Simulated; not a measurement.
# Sn: symmetry broken, then relaxed and further scans, part 2 of 4

The task, for Sn: break the symmetry and see whether a relaxation comes back.

DFT r2SCAN, scalar-relativistic, plane waves, PAW. Earlier steps stand in the parts before.

**5. Relaxation of the disturbed structure**

input.yaml

```yaml
crystal:
  lattice:
    - [-1.8611171279, 1.8695549039, 1.8538096978]
    - [1.8329040719, -1.9390998174, 1.8951415554]
    - [1.9091609332, 1.9871436228, -1.9233546114]
  atoms:
    - { symbol: Sn, position: [0.0, 0.0, 0.0] }
basis:
  ecutwfc: 500
kpoints:
  mp_grid: { grid: [12, 12, 12] }
hamiltonian:
  xc: r2scan
scf:
  occupations: { method: gaussian, width: 0.15 }
output:
  forces: true
  stress: true
  eigenvalues: true
relax:
  adjacent_minimum: "off"
  f_tol: 0.01
  max_steps: 80
  cell: { stress_tol: 0.1 }
```

The run is started by

```
$ dft run input.yaml --threads 1 --pin off --max-ram 2560MiB --backend cpu --events-out ev --progress --plain --runs-dir out
```

Output:

```text
Warning: RAYON_NUM_THREADS=1 ignored (pool sized by the plan → 1); use --threads N
Engine: dft, x86_64-unknown-linux-gnu
Pseudopotentials: kind: paw
Pseudopotential: Sn, paw, valence charge 14, recommended cutoff 500 eV (meta_gga), Sn.paw
Functional definition: r2SCAN
  parameter k0 = 0.174
  parameter k1 = 0.065
  parameter a1 = 4.9479
  exchange = r2scan_x(k0 = k0, k1 = k1, a1 = a1)
  correlation = r2scan_c
Crystal: 1 atoms, lattice volume = 27.038 Å³
Basis set: ecut = 500 eV, 675 PW (Γ), exchange–correlation on 96×96×100 points (64 copies of the dense FFT grid, shifted against one another)
Bands: 11, of which v1, the nominal top of the filled ones, is band 7 counted from 1 (6 counted from 0)
Symmetry: 2 space group operations
Space group: P-1 (ITA 2), of the structure as read, at distance tolerance 3.0e-5 Å
k-points: 868 of 1728
Non-local potential: Sn, projectors of the file, l = 0: 2, l = 1: 2, l = 2: 2, l = 3: 2
PAW form: soft (Blöchl's): semilocal exchange-correlation on the pseudo side does not see the compensation charge
PAW frozen core: Sn, regenerated for the run's functional (the file was generated under x = pbe(κ = 0.804, μ = 0.2195149727645171), c = pbe(β = 0.06672455060314922))
PAW one-centre angular grid: Sn, 590 points (default); XC on 249 of its mesh's 2787 points in the sphere
Initial density: superposition of atomic densities (neutral atoms: chi_scale 0, normalization atom), corrected by the library's trained network
Initial wavefunctions: pseudopotential atomic-orbital guess
Functional: x = r2scan, c = r2scan; τ floored in thin density (d = 2e-4 eV/Å³)
SCF iter   1: F=—  HF=-6038.388414 eV  |F-HF|=—  |Δ(HF+E_count)|=         —  Δρ=4.86e-3  dr2=2.62e-3  dr2_τ=2.65e-4  ethr=1.77e-3  ⟨swp⟩=5.0  Hψ=56627  notcnv=0
preconditioner: auto → Kerker (q_TF=auto, 2.445 Å⁻¹)  [metal: Δε(μ)=0.000 eV  Ē_g=24.327 eV  σ=0.150 eV  W_gap=0.00  n_scr=12 (ndim 8)  ℏωp=26.7 eV  f_vac=0.000  D(μ)=0.56/eV (n_scr^D=0)]
SCF iter   2: F=—  HF=-6038.395339 eV  |F-HF|=—  |Δ(HF+E_count)|=   6.92e-3  Δρ=2.39e-3  dr2=6.38e-4  dr2_τ=2.19e-5  ethr=1.87e-5  ⟨swp⟩=2.1  Hψ=22242  notcnv=0  defer=22
SCF iter   3: F=—  HF=-6038.395776 eV  |F-HF|=—  |Δ(HF+E_count)|=   4.37e-4  Δρ=5.95e-4  dr2=5.01e-5  dr2_τ=2.58e-6  ethr=4.55e-6  ⟨swp⟩=2.0  Hψ=11249  notcnv=0  defer=22
SCF iter   4: F=—  HF=-6038.395821 eV  |F-HF|=—  |Δ(HF+E_count)|=   4.47e-5  Δρ=1.35e-4  dr2=4.23e-6  dr2_τ=3.09e-8  ethr=3.58e-7  ⟨swp⟩=2.8  Hψ=15561  notcnv=0  defer=22
SCF iter   5: F=—  HF=-6038.395829 eV  |F-HF|=—  |Δ(HF+E_count)|=   7.76e-6  Δρ=4.43e-5  dr2=5.50e-7  dr2_τ=9.73e-9  ethr=3.02e-8  ⟨swp⟩=2.0  Hψ=11167  notcnv=0  defer=25
SCF iter   6: F=-6038.395831 eV  HF=-6038.395831 eV  |F-HF|=1.84e-8  |Δ(HF+E_count)|=   1.90e-6  Δρ=1.08e-5  dr2=2.68e-8  dr2_τ=7.21e-10  ethr=7.14e-10  ⟨swp⟩=7.7  Hψ=50169  notcnv=0
SCF 1 converged in 6 iterations: F = -6038.395831 eV  dr2 = 2.68e-8
relax step   1: F+E_penalty+E_count = -6038.39583060 eV  Δ(F+E_penalty+E_count) = +0.000e0 eV  max|allowed force component| = 0.000e0 eV/Å  Δτ_max = 0.0000 Å  P = -0.195 GPa  Ω = 27.038 Å³  (6 SCF iters, dr2 threshold 1.00e-7 eV, accepted)
Crystal: 1 atoms, lattice volume = 26.920 Å³
Basis set: ecut = 500 eV, 671 PW (Γ), exchange–correlation on 96×96×100 points (64 copies of the dense FFT grid, shifted against one another)
Initial density: handed on by an earlier stage of this run
Initial wavefunctions: those handed on with the density
iter 1 solved again at ethr=6.53e-7 eV; its pass at ethr=3.10e-3 eV (dr2=9.14e-5 eV) is discarded
SCF iter   1: F=—  HF=-6038.396280 eV  |F-HF|=—  |Δ(HF+E_count)|=         —  Δρ=4.33e-4  dr2=7.86e-5  dr2_τ=2.40e-4  ethr=6.53e-7  ⟨swp⟩=2.1  Hψ=88510  notcnv=0
preconditioner: auto → Kerker (q_TF=auto, 2.447 Å⁻¹)  [metal: Δε(μ)=0.005 eV  Ē_g=24.288 eV  σ=0.150 eV  W_gap=0.02  n_scr=12 (ndim 8)  ℏωp=26.8 eV  f_vac=0.000  D(μ)=0.55/eV (n_scr^D=0)]
SCF iter   2: F=—  HF=-6038.396982 eV  |F-HF|=—  |Δ(HF+E_count)|=   7.02e-4  Δρ=1.95e-4  dr2=1.27e-5  dr2_τ=1.23e-7  ethr=5.61e-7  ⟨swp⟩=3.0  Hψ=16213  notcnv=0
SCF iter   3: F=—  HF=-6038.396984 eV  |F-HF|=—  |Δ(HF+E_count)|=   2.25e-6  Δρ=9.54e-5  dr2=3.49e-6  dr2_τ=4.35e-8  ethr=9.06e-8  ⟨swp⟩=1.5  Hψ=10180  notcnv=0
SCF iter   4: F=—  HF=-6038.396985 eV  |F-HF|=—  |Δ(HF+E_count)|=   5.35e-7  Δρ=3.02e-5  dr2=3.37e-7  dr2_τ=2.37e-9  ethr=2.49e-8  ⟨swp⟩=1.8  Hψ=10898  notcnv=0
SCF iter   5: F=-6038.396985 eV  HF=-6038.396985 eV  |F-HF|=1.20e-8  |Δ(HF+E_count)|=   6.67e-8  Δρ=1.51e-5  dr2=8.66e-8  dr2_τ=6.11e-10  ethr=7.14e-10  ⟨swp⟩=5.1  Hψ=44309  notcnv=0
SCF 2 converged in 5 iterations: F = -6038.396985 eV  dr2 = 8.66e-8
relax step   2: F+E_penalty+E_count = -6038.39698487 eV  Δ(F+E_penalty+E_count) = -1.154e-3 eV  max|allowed force component| = 0.000e0 eV/Å  Δτ_max = 0.0000 Å  P = -0.035 GPa  Ω = 26.920 Å³  energy of the carried Pulay correction = +3.711e-6 eV  (5 SCF iters, dr2 threshold 1.00e-7 eV, accepted)
Crystal: 1 atoms, lattice volume = 26.842 Å³
Basis set: ecut = 500 eV, 669 PW (Γ), exchange–correlation on 96×96×100 points (64 copies of the dense FFT grid, shifted against one another)
iter 1 solved again at ethr=5.34e-6 eV; its pass at ethr=3.10e-3 eV (dr2=7.48e-4 eV) is discarded
SCF iter   1: F=—  HF=-6038.393304 eV  |F-HF|=—  |Δ(HF+E_count)|=         —  Δρ=1.37e-3  dr2=7.93e-4  dr2_τ=2.05e-3  ethr=5.34e-6  ⟨swp⟩=2.2  Hψ=89818  notcnv=0
preconditioner: auto → Kerker (q_TF=auto, 2.448 Å⁻¹)  [metal: Δε(μ)=0.012 eV  Ē_g=24.304 eV  σ=0.150 eV  W_gap=0.04  n_scr=12 (ndim 8)  ℏωp=26.8 eV  f_vac=0.000  D(μ)=0.49/eV (n_scr^D=0)]
SCF iter   2: F=—  HF=-6038.398474 eV  |F-HF|=—  |Δ(HF+E_count)|=   5.17e-3  Δρ=6.09e-4  dr2=1.30e-4  dr2_τ=1.13e-6  ethr=5.34e-6  ⟨swp⟩=3.0  Hψ=16347  notcnv=0
SCF iter   3: F=—  HF=-6038.398492 eV  |F-HF|=—  |Δ(HF+E_count)|=   1.75e-5  Δρ=3.01e-4  dr2=3.63e-5  dr2_τ=3.89e-7  ethr=9.30e-7  ⟨swp⟩=1.3  Hψ=10197  notcnv=0
SCF iter   4: F=—  HF=-6038.398495 eV  |F-HF|=—  |Δ(HF+E_count)|=   3.48e-6  Δρ=9.03e-5  dr2=2.94e-6  dr2_τ=1.92e-8  ethr=2.59e-7  ⟨swp⟩=1.8  Hψ=10777  notcnv=0
SCF iter   5: F=—  HF=-6038.398496 eV  |F-HF|=—  |Δ(HF+E_count)|=   5.62e-7  Δρ=4.63e-5  dr2=8.08e-7  dr2_τ=5.67e-9  ethr=2.10e-8  ⟨swp⟩=1.7  Hψ=10502  notcnv=0
SCF iter   6: F=—  HF=-6038.398496 eV  |F-HF|=—  |Δ(HF+E_count)|=   1.47e-7  Δρ=2.09e-5  dr2=1.70e-7  dr2_τ=1.15e-9  ethr=5.77e-9  ⟨swp⟩=1.8  Hψ=10606  notcnv=0
SCF iter   7: F=-6038.398496 eV  HF=-6038.398496 eV  |F-HF|=1.16e-9  |Δ(HF+E_count)|=   1.80e-8  Δρ=7.50e-6  dr2=2.19e-8  dr2_τ=1.41e-10  ethr=7.14e-10  ⟨swp⟩=4.1  Hψ=29084  notcnv=0
SCF 3 converged in 7 iterations: F = -6038.398496 eV  dr2 = 2.19e-8
relax step   3: F+E_penalty+E_count = -6038.39849596 eV  Δ(F+E_penalty+E_count) = -1.511e-3 eV  max|allowed force component| = 0.000e0 eV/Å  Δτ_max = 0.0000 Å  P = +0.020 GPa  Ω = 26.842 Å³  energy of the carried Pulay correction = +6.095e-6 eV  (7 SCF iters, dr2 threshold 1.00e-7 eV, accepted)
iter 1 solved again at ethr=2.33e-6 eV; its pass at ethr=3.10e-3 eV (dr2=3.26e-4 eV) is discarded
SCF iter   1: F=—  HF=-6038.397430 eV  |F-HF|=—  |Δ(HF+E_count)|=         —  Δρ=8.48e-4  dr2=2.96e-4  dr2_τ=7.63e-4  ethr=2.33e-6  ⟨swp⟩=2.0  Hψ=89431  notcnv=0
preconditioner: auto → Kerker (q_TF=auto, 2.448 Å⁻¹)  [metal: Δε(μ)=0.018 eV  Ē_g=24.308 eV  σ=0.150 eV  W_gap=0.07  n_scr=12 (ndim 8)  ℏωp=26.8 eV  f_vac=0.000  D(μ)=0.45/eV (n_scr^D=0)]
SCF iter   2: F=—  HF=-6038.399520 eV  |F-HF|=—  |Δ(HF+E_count)|=   2.09e-3  Δρ=4.30e-4  dr2=5.67e-5  dr2_τ=5.39e-7  ethr=2.12e-6  ⟨swp⟩=2.9  Hψ=16214  notcnv=0
SCF iter   3: F=—  HF=-6038.399544 eV  |F-HF|=—  |Δ(HF+E_count)|=   2.36e-5  Δρ=2.12e-4  dr2=1.58e-5  dr2_τ=1.83e-7  ethr=4.05e-7  ⟨swp⟩=2.0  Hψ=11025  notcnv=0
SCF iter   4: F=—  HF=-6038.399550 eV  |F-HF|=—  |Δ(HF+E_count)|=   6.61e-6  Δρ=5.53e-5  dr2=1.00e-6  dr2_τ=6.18e-9  ethr=1.13e-7  ⟨swp⟩=2.0  Hψ=11303  notcnv=0
SCF iter   5: F=—  HF=-6038.399551 eV  |F-HF|=—  |Δ(HF+E_count)|=   4.09e-7  Δρ=2.82e-5  dr2=3.09e-7  dr2_τ=1.77e-9  ethr=7.17e-9  ⟨swp⟩=2.0  Hψ=11231  notcnv=0
SCF iter   6: F=—  HF=-6038.399551 eV  |F-HF|=—  |Δ(HF+E_count)|=   6.19e-8  Δρ=1.59e-5  dr2=1.01e-7  dr2_τ=5.42e-10  ethr=7.14e-10  ⟨swp⟩=5.0  Hψ=42594  notcnv=0
SCF iter   7: F=-6038.399551 eV  HF=-6038.399551 eV  |F-HF|=1.38e-9  |Δ(HF+E_count)|=   1.95e-8  Δρ=4.78e-6  dr2=8.75e-9  dr2_τ=6.06e-11  ethr=7.14e-10  ⟨swp⟩=4.4  Hψ=32933  notcnv=0
SCF 4 converged in 7 iterations: F = -6038.399551 eV  dr2 = 8.75e-9
relax step   4: F+E_penalty+E_count = -6038.39955094 eV  Δ(F+E_penalty+E_count) = -1.055e-3 eV  max|allowed force component| = 0.000e0 eV/Å  Δτ_max = 0.0000 Å  P = -0.037 GPa  Ω = 26.842 Å³  energy of the carried Pulay correction = +5.583e-6 eV  (7 SCF iters, dr2 threshold 1.00e-7 eV, accepted)
Crystal: 1 atoms, lattice volume = 26.825 Å³
iter 1 solved again at ethr=1.10e-6 eV; its pass at ethr=3.10e-3 eV (dr2=1.54e-4 eV) is discarded
SCF iter   1: F=—  HF=-6038.397050 eV  |F-HF|=—  |Δ(HF+E_count)|=         —  Δρ=6.00e-4  dr2=1.35e-4  dr2_τ=8.36e-4  ethr=1.10e-6  ⟨swp⟩=2.1  Hψ=90459  notcnv=0
preconditioner: auto → Kerker (q_TF=auto, 2.448 Å⁻¹)  [metal: Δε(μ)=0.035 eV  Ē_g=24.315 eV  σ=0.150 eV  W_gap=0.13  n_scr=12 (ndim 8)  ℏωp=26.8 eV  f_vac=0.000  D(μ)=0.43/eV (n_scr^D=0)]
SCF iter   2: F=—  HF=-6038.399655 eV  |F-HF|=—  |Δ(HF+E_count)|=   2.61e-3  Δρ=4.31e-4  dr2=3.63e-5  dr2_τ=5.31e-7  ethr=9.61e-7  ⟨swp⟩=2.4  Hψ=16114  notcnv=0
SCF iter   3: F=—  HF=-6038.399705 eV  |F-HF|=—  |Δ(HF+E_count)|=   4.97e-5  Δρ=2.82e-4  dr2=1.68e-5  dr2_τ=1.70e-7  ethr=2.59e-7  ⟨swp⟩=2.0  Hψ=11120  notcnv=0
SCF iter   4: F=—  HF=-6038.399735 eV  |F-HF|=—  |Δ(HF+E_count)|=   3.03e-5  Δρ=1.01e-4  dr2=2.62e-6  dr2_τ=1.99e-8  ethr=1.20e-7  ⟨swp⟩=2.0  Hψ=11316  notcnv=0
SCF iter   5: F=—  HF=-6038.399741 eV  |F-HF|=—  |Δ(HF+E_count)|=   5.82e-6  Δρ=2.90e-5  dr2=3.19e-7  dr2_τ=1.75e-9  ethr=1.87e-8  ⟨swp⟩=2.7  Hψ=13486  notcnv=0
SCF iter   6: F=—  HF=-6038.399741 eV  |F-HF|=—  |Δ(HF+E_count)|=   5.91e-8  Δρ=2.10e-5  dr2=1.62e-7  dr2_τ=9.84e-10  ethr=7.14e-10  ⟨swp⟩=5.0  Hψ=43341  notcnv=0
SCF iter   7: F=-6038.399741 eV  HF=-6038.399741 eV  |F-HF|=1.19e-8  |Δ(HF+E_count)|=   2.41e-8  Δρ=1.30e-5  dr2=6.11e-8  dr2_τ=3.74e-10  ethr=7.14e-10  ⟨swp⟩=4.2  Hψ=29080  notcnv=0
SCF 5 converged in 7 iterations: F = -6038.399741 eV  dr2 = 6.11e-8
relax step   5: F+E_penalty+E_count = -6038.39974130 eV  Δ(F+E_penalty+E_count) = -1.904e-4 eV  max|allowed force component| = 0.000e0 eV/Å  Δτ_max = 0.0000 Å  P = -0.015 GPa  Ω = 26.825 Å³  energy of the carried Pulay correction = +5.318e-6 eV  (7 SCF iters, dr2 threshold 1.00e-7 eV, accepted)
Crystal: 1 atoms, lattice volume = 26.815 Å³
iter 1 solved again at ethr=9.41e-8 eV; its pass at ethr=3.10e-3 eV (dr2=1.32e-5 eV) is discarded
SCF iter   1: F=—  HF=-6038.399507 eV  |F-HF|=—  |Δ(HF+E_count)|=         —  Δρ=2.07e-4  dr2=1.59e-5  dr2_τ=1.08e-4  ethr=9.41e-8  ⟨swp⟩=3.2  Hψ=87951  notcnv=0
preconditioner: auto → Kerker (q_TF=auto, 2.448 Å⁻¹)  [metal: Δε(μ)=0.047 eV  Ē_g=24.318 eV  σ=0.150 eV  W_gap=0.17  n_scr=12 (ndim 8)  ℏωp=26.8 eV  f_vac=0.000  D(μ)=0.43/eV (n_scr^D=0)]
SCF iter   2: F=—  HF=-6038.399856 eV  |F-HF|=—  |Δ(HF+E_count)|=   3.50e-4  Δρ=1.53e-4  dr2=4.36e-6  dr2_τ=6.89e-8  ethr=9.41e-8  ⟨swp⟩=2.7  Hψ=16357  notcnv=0
SCF iter   3: F=—  HF=-6038.399862 eV  |F-HF|=—  |Δ(HF+E_count)|=   5.91e-6  Δρ=1.02e-4  dr2=2.09e-6  dr2_τ=2.43e-8  ethr=3.11e-8  ⟨swp⟩=2.0  Hψ=11114  notcnv=0
SCF iter   4: F=—  HF=-6038.399866 eV  |F-HF|=—  |Δ(HF+E_count)|=   3.58e-6  Δρ=3.95e-5  dr2=3.65e-7  dr2_τ=3.23e-9  ethr=1.49e-8  ⟨swp⟩=2.0  Hψ=11303  notcnv=0
SCF iter   5: F=-6038.399867 eV  HF=-6038.399867 eV  |F-HF|=9.46e-9  |Δ(HF+E_count)|=   8.39e-7  Δρ=1.11e-5  dr2=4.64e-8  dr2_τ=2.41e-10  ethr=5.05e-10  ⟨swp⟩=3.2  Hψ=39483  notcnv=0
SCF 6 converged in 5 iterations: F = -6038.399867 eV  dr2 = 4.64e-8
relax step   6: F+E_penalty+E_count = -6038.39986672 eV  Δ(F+E_penalty+E_count) = -1.254e-4 eV  max|allowed force component| = 0.000e0 eV/Å  Δτ_max = 0.0000 Å  P = +0.000 GPa  Ω = 26.815 Å³  energy of the carried Pulay correction = +5.917e-6 eV  (5 SCF iters, dr2 threshold 7.07e-8 eV, accepted)
Basis set: ecut = 500 eV, 675 PW (Γ), exchange–correlation on 96×96×96 points (64 copies of the dense FFT grid, shifted against one another)
Initial wavefunctions: pseudopotential atomic-orbital guess (no wavefunctions were taken with the density)
iter 1 solved again at ethr=5.12e-8 eV; its pass at ethr=3.10e-3 eV (dr2=7.17e-6 eV) is discarded
SCF iter   1: F=—  HF=-6038.399870 eV  |F-HF|=—  |Δ(HF+E_count)|=         —  Δρ=1.26e-5  dr2=4.83e-8  dr2_τ=1.80e-8  ethr=5.12e-8  ⟨swp⟩=3.3  Hψ=83839  notcnv=0
preconditioner: auto → Kerker (q_TF=auto, 2.448 Å⁻¹)  [metal: Δε(μ)=0.057 eV  Ē_g=24.317 eV  σ=0.150 eV  W_gap=0.21  n_scr=12 (ndim 8)  ℏωp=26.8 eV  f_vac=0.000  D(μ)=0.43/eV (n_scr^D=0)]
SCF iter   2: F=—  HF=-6038.399870 eV  |F-HF|=—  |Δ(HF+E_count)|=   3.70e-7  Δρ=8.76e-6  dr2=2.68e-8  dr2_τ=2.86e-10  ethr=3.45e-10  ⟨swp⟩=1.9  Hψ=12932  notcnv=0
SCF iter   3: F=—  HF=-6038.399870 eV  |F-HF|=—  |Δ(HF+E_count)|=   1.57e-8  Δρ=2.03e-6  dr2=7.43e-10  dr2_τ=5.46e-11  ethr=1.92e-10  ⟨swp⟩=2.0  Hψ=11392  notcnv=0
SCF iter   4: F=—  HF=-6038.399870 eV  |F-HF|=—  |Δ(HF+E_count)|=   1.86e-9  Δρ=1.04e-6  dr2=2.08e-10  dr2_τ=8.16e-12  ethr=5.31e-12  ⟨swp⟩=2.0  Hψ=14994  notcnv=0
SCF iter   5: F=-6038.399870 eV  HF=-6038.399870 eV  |F-HF|=3.64e-11  |Δ(HF+E_count)|=  6.82e-10  Δρ=2.26e-7  dr2=1.04e-11  dr2_τ=8.17e-13  ethr=1.00e-12  ⟨swp⟩=3.3  Hψ=37393  notcnv=0
SCF 7 converged in 5 iterations: F = -6038.399870 eV  dr2 = 1.04e-11
relax step   7: F+E_penalty+E_count = -6038.39986997 eV  Δ(F+E_penalty+E_count) = -3.249e-6 eV  max|allowed force component| = 0.000e0 eV/Å  Δτ_max = 0.0000 Å  P = +0.000 GPa  Ω = 26.815 Å³  stress off target by 3.36e-2 GPa  SCF on the basis re-selected at this cell (its energy is not comparable with the rows above)  (5 SCF iters)
basis re-selected at this cell: Δ(F+E_penalty+E_count) = -3.249e-6 eV, ΔP = +0.000 GPa vs the last step (what re-selecting the basis moved, of the pressure what is left beyond the Pulay correction that the steps carried, after the strain that the cell walked since its last selection, with what the two solves' SCF thresholds leave and, on support functions, any second-order correction that the steps lacked; it is no measure of the basis error at this ecutwfc). The dense FFT grid was sized anew with the basis: this SCF ran on 24×24×24 points, the steps before it on 24×24×25, so part of this shift can come from that change (see relax.cell in the input reference). This SCF's stress stands 3.36e-2 GPa from its target on what of the cell is left free (relax.cell.stress_tol is 1.00e-1 GPa) and its largest allowed force component is 0.00e0 eV/Å (relax.f_tol is 1.00e-2 eV/Å): within both
SCF converged after 5 iterations
Free energy (F): -6038.399870 eV
Harris-Foulkes:  -6038.399870 eV  (|F-HF|=3.64e-11)
Internal energy: -6038.395058 eV  (E = F + TS)
E sigma→0 (E₀):  -6038.397464 eV
Entropy (-TS):   -0.004812 eV (-4.812 meV/atom)
Fermi energy:    11.062916 eV
--- Per-component energies (eV) ---
  E_band       = -87.645715
  E_kinetic    = 185.798946
  E_local      = -813.782137  (includes V_loc(G=0)·N_el)
  E_nonlocal   = -33.104484
  E_hartree    = 516.597909
  E_xc         = -374.961687
  E_vxc        = -104.897574  (∫ρ·V_xc dr)
  E_paw        = -4157.857385  (= ΣΔE_a)
  E_vpaw       = -361.597765  (= ΣTr[D̂ρ^β])
  E_aug_tail   = -0.000000  (compensation charges beyond the density's cutoff)
  E_vtau       = 6.741527  (kinetic-family band-sum trace: ∫τ·v_τ [+ j·A + Jᵃ·Aᵃ] dr)
  E_ewald      = -1361.821540
  E_core_change = 0.735320  (= ΣΔE_core)
  E_smearing   = -0.004812  (= −TS)
  E_closure    = -0.000000  (closes the sum)
  Σ components = -6038.399870   (vs F -6038.399870, Δ=0.00e0)
--- Forces (eV/Å), atoms counted from 1 ---
  atom   1  Sn     0.00000000     0.00000000     0.00000000
  max |Σ_I F_I| component: 0.00e0 eV/Å
--- Stress (GPa, compression-positive) ---
        0.033599      -0.001059      -0.000020
       -0.001059      -0.013085       0.002765
       -0.000020       0.002765      -0.019632
  P = ⅓ Tr σ = 0.0003 GPa (0.003 kbar)
--- Band table (eV; the first three rows and the last of 868) ---
  k-point 0: bands = ["-11.3453", "-11.3448", "-11.3446", "-11.1895", "-11.1889", "-0.7566", "19.5691", "19.5713", "19.5809", "23.9018", "23.9053"]
  k-point 1: bands = ["-11.3485", "-11.3397", "-11.3286", "-11.1930", "-11.1900", "-0.5942", "18.2160", "18.9119", "19.3642", "22.5033", "22.7077"]
  k-point 2: bands = ["-11.3581", "-11.3279", "-11.2836", "-11.2023", "-11.1914", "-0.1063", "15.5091", "17.6724", "18.7861", "21.4137", "21.5962"]
  k-point 867: bands = ["-11.3684", "-11.3681", "-11.1180", "-11.1179", "-11.1176", "8.7699", "10.3808", "10.3857", "10.4141", "15.1632", "15.1757"]
--- Relaxed structure (6 steps of the walk, 6 accepted, 1 SCFs on fresh bases) ---
  F+E_penalty+E_count = -6038.39986997 eV   max|allowed force component| = 0.000e0 eV/Å   (the final SCF, on the basis selected at the relaxed cell)
  cell:  # Å, volume = 26.8147 Å³
    - [-1.8836509918004192, 1.8861603833818024, 1.8866423739435592]
    - [1.8836747611297404, -1.886288513888449, 1.886768011797274]
    - [1.883671359076324, 1.8863735857165342, -1.886789987183541]
  atoms:
    - { symbol: Sn, position: [0.0, 0.0, 0.0] }
```

Run time: 10 min. Hardware: 1 thread of AMD EPYC (Zen 3), shared host; peak memory 0.7 GiB.

Relaxation path:

```csv
step,energy from step 1 (eV/cell),largest force component (eV/Å),pressure (GPa),volume (Å³)
1,0.0000,0.0000,-0.20,27.04
2,-0.0012,0.0000,-0.03,26.92
3,-0.0027,0.0000,0.02,26.84
4,-0.0037,0.0000,-0.04,26.84
5,-0.0039,0.0000,-0.01,26.82
6,-0.0040,0.0000,0.00,26.81
7,-0.0040,0.0000,0.00,26.81
```

Step 1 is the start. Step 7 repeats the geometry before it on a plane-wave basis chosen anew for that cell, so its energy need not be comparable with the rows above.

|  | before | after | change |
| --- | --- | --- | --- |
| a (Å) | 3.224 | 3.266 | +1.3 % |
| b (Å) | 3.273 | 3.266 | -0.2 % |
| c (Å) | 3.360 | 3.266 | -2.8 % |
| α (°) | 111.32 | 109.55 | -1.6 % |
| β (°) | 108.31 | 109.44 | +1.0 % |
| γ (°) | 109.50 | 109.42 | -0.1 % |
| volume (Å³/atom) | 27.04 | 26.81 | -0.8 % |
| shortest distance (Å) | 3.224 | 3.266 | +1.3 % |
| space group (0.01 Å) | P-1 | Im-3m | changed |

[end of part 2 of 4]
